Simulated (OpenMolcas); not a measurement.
# A workflow on CH6FNSi (SMILES NC(F)[SiH3]), part 3 of 3

OpenMolcas 26.06. Earlier steps stand in the parts before.

## Step 6: An energy scan at MC-PDFT[tPBE](2,2)/ANO-RCC-VDZP (DKH2, RICD fitting) (run 5)

File step5.inp:

```
* CH6FNSi MC-PDFT
>>> COPY $CurrDir/step2.RasOrb $Project.RasOrb
>>> ForEach K in (1, 2, 3, 4, 5, 6, 7, 8, 9)
&gateway
coord
$CurrDir/point$K.xyz
basis
ANO-RCC-VDZP
group
NoSym
ricd
&seward
&rasscf
fileorb
$Project.RasOrb
spin
1
nactel
2 0 0
inactive
20
ras2
2
orblisting
Nothing
&mcpdft
ksdft
T:PBE
>>> EndDo
```

Run with:

```sh
$ export MOLCAS_MEM=1860
$ pymolcas step5.inp > step5.log
```

Output:

```text
--- Start Module: gateway ---

                                              &GATEWAY

                       available to each process: 1.9 GB of memory, 1 thread

++    Symmetry information:
      ---------------------

                    Character Table for C1

                             E
                    a        1  x, y, xy, Rz, z, xz, Ry, yz, Rx, I
--

++    Basis set information:
      ----------------------

      Basis set label: N.ANO-RCC...3S2P1D.

      Electronic valence basis set:
      ------------------
      Associated Effective Charge   7.000000 au
      Associated Actual Charge      7.000000 au
      Nuclear Model: Point charge

      Shell  nPrim  nBasis  Cartesian Spherical Contaminant
         s      14       3        X
         p       9       2        X
         d       4       1                 X

      Basis set label: C.ANO-RCC...3S2P1D.

      Electronic valence basis set:
      ------------------
      Associated Effective Charge   6.000000 au
      Associated Actual Charge      6.000000 au
      Nuclear Model: Point charge

      Shell  nPrim  nBasis  Cartesian Spherical Contaminant
         s      14       3        X
         p       9       2        X
         d       4       1                 X

      Basis set label: F.ANO-RCC...3S2P1D.

      Electronic valence basis set:
      ------------------
      Associated Effective Charge   9.000000 au
      Associated Actual Charge      9.000000 au
      Nuclear Model: Point charge

      Shell  nPrim  nBasis  Cartesian Spherical Contaminant
         s      14       3        X
         p       9       2        X
         d       4       1                 X

      Basis set label: SI.ANO-RCC...4S3P1D.

      Electronic valence basis set:
      ------------------
      Associated Effective Charge  14.000000 au
      Associated Actual Charge     14.000000 au
      Nuclear Model: Point charge

      Shell  nPrim  nBasis  Cartesian Spherical Contaminant
         s      17       4        X
         p      12       3        X
         d       5       1                 X

      Basis set label: H.ANO-RCC...2S1P.

      Electronic valence basis set:
      ------------------
      Associated Effective Charge   1.000000 au
      Associated Actual Charge      1.000000 au
      Nuclear Model: Point charge

      Shell  nPrim  nBasis  Cartesian Spherical Contaminant
         s       8       2        X
         p       4       1        X
--

++    Molecular structure info:
      -------------------------

                    ************************************************
                    **** Cartesian Coordinates / bohr, angstrom ****
                    ************************************************

     Center  Label                x              y              z                     x              y              z
        1      N1              -1.455066       1.974084      -1.391778             -0.769988       1.044640      -0.736497
        2      C2               0.746087       0.787902      -0.506630              0.394812       0.416940      -0.268097
        3      F3               2.360480      -0.042254      -2.492732              1.249112      -0.022360      -1.319097
[... 6 lines of this table left out ...]
       10      H10              2.293205      -3.566782       2.018800              1.213512      -1.887460       1.068303

                    ***************************************
                    *    InterNuclear Distances / bohr    *
                    ***************************************

               1 N1            2 C2            3 F3            4 SI4           5 H5            6 H6
    1 N1       0.000000
    2 C2       2.652468        0.000000
    3 F3       4.453775        2.690730        0.000000
    4 SI4      5.193392        3.600248        5.100246        0.000000
[... 5 lines of this table left out ...]
   10 H10      7.508847        5.266370        5.725447        2.803427        7.847749        9.057025

               7 H7            8 H8            9 H9           10 H10
    7 H7       0.000000
    8 H8       6.943469        0.000000
    9 H9       5.674731        4.590017        0.000000
   10 H10      5.929406        4.598686        4.592147        0.000000

                    *******************************************
                    *    InterNuclear Distances / angstrom    *
                    *******************************************

               1 N1            2 C2            3 F3            4 SI4           5 H5            6 H6
    1 N1       0.000000
    2 C2       1.403626        0.000000
    3 F3       2.356836        1.423873        0.000000
    4 SI4      2.748225        1.905169        2.698934        0.000000
[... 5 lines of this table left out ...]
   10 H10      3.973511        2.786843        3.029776        1.483510        4.152850        4.792771

               7 H7            8 H8            9 H9           10 H10
    7 H7       0.000000
    8 H8       3.674326        0.000000
    9 H9       3.002938        2.428932        0.000000
   10 H10      3.137707        2.433520        2.430060        0.000000

[... 170 lines left out ...]
      Convergence after 12 iterations
[... 12 lines left out ...]
      conf/sym  11     Coeff  Weight
[... 14 lines left out ...]
      RASSCF energy for state  1                   -484.99262098
[... 42 lines left out ...]
      Dipole Moment (debye):
[... 111 lines left out ...]
      Wave function energy weight                0.00
[... 293 lines left out ...]
      Nuclear repulsion energy =  174.17660895
[... 89 lines left out ...]
      printout of CI-coefficients larger than  0.05 for root  1
[... 9 lines left out ...]
      *                                                    Final results                                                     *
[... 19 lines left out ...]
::    RASSCF root number  1 Total energy:   -485.00431810
[... 85 lines left out ...]
      Spin density orbitals for root   1 are written to the SPDORB.1 file
[... 117 lines left out ...]
      Total MCPDFT energy for state   1                                  -486.21608827
[... 310 lines left out ...]
      Convergence after 11 iterations
[... 12 lines left out ...]
      conf/sym  11     Coeff  Weight
[... 14 lines left out ...]
      RASSCF energy for state  1                   -484.99845338
[... 42 lines left out ...]
      Dipole Moment (debye):
[... 111 lines left out ...]
      Wave function energy weight                0.00
[... 293 lines left out ...]
      Nuclear repulsion energy =  173.08492236
[... 89 lines left out ...]
      printout of CI-coefficients larger than  0.05 for root  1
[... 9 lines left out ...]
      *                                                    Final results                                                     *
[... 19 lines left out ...]
::    RASSCF root number  1 Total energy:   -484.97473653
[... 85 lines left out ...]
      Spin density orbitals for root   1 are written to the SPDORB.1 file
[... 117 lines left out ...]
      Total MCPDFT energy for state   1                                  -486.18599287
[... 310 lines left out ...]
      Convergence after 13 iterations
[... 12 lines left out ...]
      conf/sym  11     Coeff  Weight
[... 14 lines left out ...]
      RASSCF energy for state  1                   -484.93624856
[... 42 lines left out ...]
      Dipole Moment (debye):
[... 111 lines left out ...]
      Wave function energy weight                0.00
[... 289 lines left out ...]
      Nuclear repulsion energy =  171.70487887
[... 89 lines left out ...]
      printout of CI-coefficients larger than  0.05 for root  1
[... 9 lines left out ...]
      *                                                    Final results                                                     *
[... 19 lines left out ...]
::    RASSCF root number  1 Total energy:   -484.89492985
[... 85 lines left out ...]
      Spin density orbitals for root   1 are written to the SPDORB.1 file
[... 117 lines left out ...]
      Total MCPDFT energy for state   1                                  -486.09859435
[... 306 lines left out ...]
      Convergence after 12 iterations
[... 12 lines left out ...]
      conf/sym  11     Coeff  Weight
[... 14 lines left out ...]
      RASSCF energy for state  1                   -484.86364311
[... 42 lines left out ...]
      Dipole Moment (debye):
[... 111 lines left out ...]
      Wave function energy weight                0.00
[... 289 lines left out ...]
      Nuclear repulsion energy =  170.24758367
[... 89 lines left out ...]
      printout of CI-coefficients larger than  0.05 for root  1
[... 9 lines left out ...]
      *                                                    Final results                                                     *
[... 19 lines left out ...]
::    RASSCF root number  1 Total energy:   -484.84725148
[... 85 lines left out ...]
      Spin density orbitals for root   1 are written to the SPDORB.1 file
[... 117 lines left out ...]
      Total MCPDFT energy for state   1                                  -486.03305508
[... 306 lines left out ...]
      Convergence after 11 iterations
[... 12 lines left out ...]
      conf/sym  11     Coeff  Weight
[... 14 lines left out ...]
      RASSCF energy for state  1                   -484.84253754
[... 42 lines left out ...]
      Dipole Moment (debye):
[... 22 lines left out ...]
                   N1       C2       F3       SI4      H5       H6       H7       H8       H9       H10
      Nuclear      7.0000   6.0000   9.0000  14.0000   1.0000   1.0000   1.0000   1.0000   1.0000   1.0000
      Electronic  -7.3017  -5.8999  -9.3925 -13.3576  -1.0010  -0.7768  -0.8974  -1.1201  -1.1269  -1.1260

      Total       -0.3017   0.1001  -0.3925   0.6424  -0.0010   0.2232   0.1026  -0.1201  -0.1269  -0.1260
--

      Natural Bond Order analysis for root number:  1

++    Natural Bond Order analysis
      ---------------------------
      Based on LoProp computed density
      -------------------------------------------------------------------------------------
      Atom A       Atom B       Bond Order
        C2           SI4            0.792
      -------------------------------------------------------------------------------------
      NBO located      1.584 electrons involved in    1 bonds.
      NBO located      0.998 non-bonded electrons on atom N1
      NBO located      0.993 non-bonded electrons on atom C2
      NBO located      1.000 non-bonded electrons on atom F3
      NBO located      1.005 non-bonded electrons on atom F3
      NBO located      0.974 non-bonded electrons on atom SI4
      NBO located      1.001 non-bonded electrons on atom SI4
      NBO located      1.000 non-bonded electrons on atom SI4
      NBO located      1.000 non-bonded electrons on atom SI4
      NBO located      0.999 non-bonded electrons on atom SI4
      The remaining   13.133 electrons are to be considered as diffuse
--

--

      Average orbitals are written to the RASORB file
      Natural orbitals for root   1 are written to the RASORB.1 file
      Spin density orbitals for root   1 are written to the SPDORB.1 file

--- Stop Module: rasscf /rc=_RC_ALL_IS_WELL_ ---
--- Module rasscf spent 3 seconds ---

--- Start Module: mcpdft ---

                                              &MCPDFT

                       available to each process: 1.9 GB of memory, 1 thread

 ###############################################################################
 ###    WARNING: Deprecation warning: KSDF should be replaced                ###
 ###    with FUNC keyword                                                    ###
 ###############################################################################

++    Wave function specifications:
      -----------------------------

      Number of closed shell electrons          40
      Number of electrons in active shells       2
      Max number of holes in RAS1 space          0
      Max nr of electrons in RAS3 space          0
      Number of inactive orbitals               20
      Number of active orbitals                  2
      Number of secondary orbitals              68
      Spin quantum number                      0.0
      State symmetry                             1
      Number of CSFs                             3
      Number of RASSCF root(s) available         1
--

++    Orbital specifications:
      -----------------------

      Symmetry species                           1
                                                 a
      Frozen orbitals                            0
      Inactive orbitals                         20
      Active orbitals                            2
      RAS1 orbitals                              0
      RAS2 orbitals                              2
      RAS3 orbitals                              0
      Secondary orbitals                        68
      Deleted orbitals                           0
      Number of basis functions                 90
--

++    MCPDFT specifications:
      ----------------------

      Cholesky decomposition                     On
      Type of calculation                        MC-PDFT
      On-Top Functional                          T:PBE
      Exchange scaling factor                    1.00
      Correlation scaling factor                 1.00
      Wave function energy weight                0.00
--

      Numerical integration parameters
      --------------------------------
      Radial quadrature type:                         MHL
      Size of radial grid:                            75
      Lebedev angular grid:                           29
      Angular grid pruned with the crowding factor:  3.00E+00
                                 and fading factor:  6.00E+00
      Screening threshold for integral computation:   1.00E-11
      Radial quadrature accuracy:                     1.00E-25
      Maximum batch size:                             128
      AO values are stored on disk

++    DFT functional specifications:
      ------------------------------
      Using Libxc version: 6.2.2
      Please cite the following reference:
      S. Lehtola, C. Steigemann, M. J.T. Oliveira, and M. A.L. Marques.,  SoftwareX 7, 1–5 (2018) doi:10.1016/j.softx.2017.11.002

      * Perdew, Burke & Ernzerhof
        - J. P. Perdew, K. Burke, and M. Ernzerhof.,  Phys. Rev. Lett. 77, 3865 (1996) doi:10.1103/PhysRevLett.77.3865
        - J. P. Perdew, K. Burke, and M. Ernzerhof.,  Phys. Rev. Lett. 78, 1396 (1997) doi:10.1103/PhysRevLett.78.1396
      * Perdew, Burke & Ernzerhof
        - J. P. Perdew, K. Burke, and M. Ernzerhof.,  Phys. Rev. Lett. 77, 3865 (1996) doi:10.1103/PhysRevLett.77.3865
        - J. P. Perdew, K. Burke, and M. Ernzerhof.,  Phys. Rev. Lett. 78, 1396 (1997) doi:10.1103/PhysRevLett.78.1396
--
   File JOBOLD not found -- use JOBIPH.
      The MO-coefficients are taken from the file:
      JOBIPH
 Reference MC-SCF energies taken from JOBIPH

++    MC-PDFT RESULTS, STATE 0001
      ---------------------------

      MCSCF reference energy                                             -484.84253754

      Integrated total density:                                                 42.000
      Integrated alpha density before functional transformation:                21.000
      Integrated  beta density before functional transformation:                21.000
      Integrated alpha density  after functional transformation:                21.972
      Integrated  beta density  after functional transformation:                20.028
      Integrated alpha tau     before functional transformation:                 0.000
      Integrated  beta tau     before functional transformation:                 0.000
      Integrated alpha tau      after functional transformation:                 0.000
      Integrated  beta tau      after functional transformation:                 0.000
      NOTE:
      Densities after transformation are intermediate quantities
      and should not be interpreted as real spin densities

      Exchange energy scaling factor                                          1.000000
      Correlation energy scaling factor                                       1.000000

      Integrated alpha exchange energy                                      -22.552330
      Integrated beta  exchange energy                                      -21.682262
      Integrated  correlation   energy                                       -1.404291

      Nuclear Repulsion energy                                            169.34941847
      CASSCF contribution energy                                         -440.38607137
      On-top energy                                                       -45.63888308

      Total MCPDFT energy for state   1                                  -486.02495445
--

::    MCPDFT root number  1 Total energy:   -486.02495445

--- Stop Module: mcpdft /rc=_RC_ALL_IS_WELL_ ---
--- Module mcpdft spent 1 second ---

>>> END FOREACH

.##################.
.# Happy landing! #.
.##################.

    Timing: Wall=79.62 User=73.17 System=6.30
```

Run time: 80 s. Hardware: 1 thread of Arm Neoverse V1, shared host; peak memory 0.086 GiB.

The scan, from its lowest point:

| H5–N1 (Å) | energy (kJ/mol) |
| --- | --- |
| 0.909 | 31.1 |
| 1.010 | 0.0 |
| 1.111 | 15.4 |
| 1.263 | 79.0 |
| 1.465 | 185.7 |
| 1.717 | 308.5 |
| 2.021 | 414.5 |
| 2.425 | 480.6 |
| 3.031 | 501.8 |

## Step 7: Outcome

What follows sums up all 3 parts.

| quantity | value |
| --- | --- |
| run 1, HF/ANO-RCC-MB: total energy | -484.67336 Eh |
| run 1, HF/ANO-RCC-MB: dipole moment | 1.23 D |
| run 1, HF/ANO-RCC-MB: HOMO energy | -12.19 eV |
| run 1, HF/ANO-RCC-MB: LUMO energy | 6.87 eV |
| run 1, HF/ANO-RCC-MB: HOMO–LUMO gap | 19.06 eV |
| run 2, CASSCF(2,2)/ANO-RCC-VDZP: total energy | -485.00432 Eh |
| run 2, CASSCF(2,2)/ANO-RCC-VDZP: dipole moment (CASSCF density) | 1.50 D |
| run 3, CASPT2(2,2)/ANO-RCC-VDZP: lowest energy of the scan | -485.60579 Eh |
| run 4, SC-NEVPT2(2,2)/ANO-RCC-VDZP: lowest energy of the scan | -485.60393 Eh |
| run 5, MC-PDFT[tPBE](2,2)/ANO-RCC-VDZP: lowest energy of the scan | -486.21609 Eh |

What this shows: Mulliken charges (run 1, HF/ANO-RCC-MB) run from -0.55 on N1 to +0.43 on Si4. Mulliken charges (run 2, CASSCF(2,2)/ANO-RCC-VDZP) run from -0.41 on F3 to +0.60 on Si4.
